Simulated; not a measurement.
Set up this calculation, as the native input.

- Task: single point
- Functional: PBE
- Potentials or basis: built-in PAW
- Cutoff: 420 eV (not typed: the program's choice for these potentials)
- k mesh: 6 × 6 × 6
- Occupations: fermi-dirac, width 0.05 eV
- Spin: collinear spin, ferromagnetic start
- Starting moments: [7.0, 7.0, 0.0, 0.0] μB
- Fixed moment: 14 μB

Crystal: Eu2PBr.

```
Eu Br P
1.0
     2.19250    1.26584    7.30000
    -2.19250    1.26584    7.30000
     0.00000   -2.53168    7.30000
Eu Br P
2 1 1
Cartesian
  0.0000 0.0000 16.7036
  0.0000 0.0000 5.1964
  0.0000 0.0000 0.0000
  0.0000 0.0000 10.9500
```

These files were run (other wordings do the same):

input.yaml

```yaml
crystal:
  lattice:
    - [2.1925, 1.2658404652, 7.3]
    - [-2.1925, 1.2658404652, 7.3]
    - [0.0, -2.5316809304, 7.3]
  atoms:
    - { symbol: Eu, position: [0.76272, 0.76272, 0.76272], spin: 7.0 }
    - { symbol: Eu, position: [0.23728, 0.23728, 0.23728], spin: 7.0 }
    - { symbol: Br, position: [0.0, 0.0, 0.0] }
    - { symbol: P, position: [0.5, 0.5, 0.5] }
hamiltonian:
  xc: pbe
  pseudopotentials: { kind: paw }
magnetization:
  spin_polarized: true
  initial_magnetization: 14.0
  spin_locking: { lock_magnetization: hard }
kpoints:
  mp_grid: { grid: [6, 6, 6] }
scf:
  occupations: { method: fermi_dirac, width: 0.05 }
  lower_state_search: "off"
output:
  forces: true
  stress: true
  eigenvalues: true
```

Potentials or basis: built-in PAW.

Launch:

```bash
$ dft run input.yaml --threads 2 --pin off --max-ram 5632MiB --backend cpu --events-out ev --progress --plain --runs-dir out
```

Results of the run:

* Pressure: -1.7 GPa
* Largest force: 0.211 eV/Å
* Net moment: 14.00 μB per cell
* Absolute moment: 14.26 μB per cell
* Site moments: Eu +6.78; Br -0.01; P -0.11 μB

Caveat: spin-orbit coupling is left out, which moves the levels of the heavy elements; the total moment is fixed, so each spin has its own Fermi level; without U or exact exchange the f levels are misplaced, which can shift volumes; the thresholds are loose for stress.

Run time: 20 s on 2 threads of Arm Neoverse V2 (shared host), peak memory 0.52 GiB.
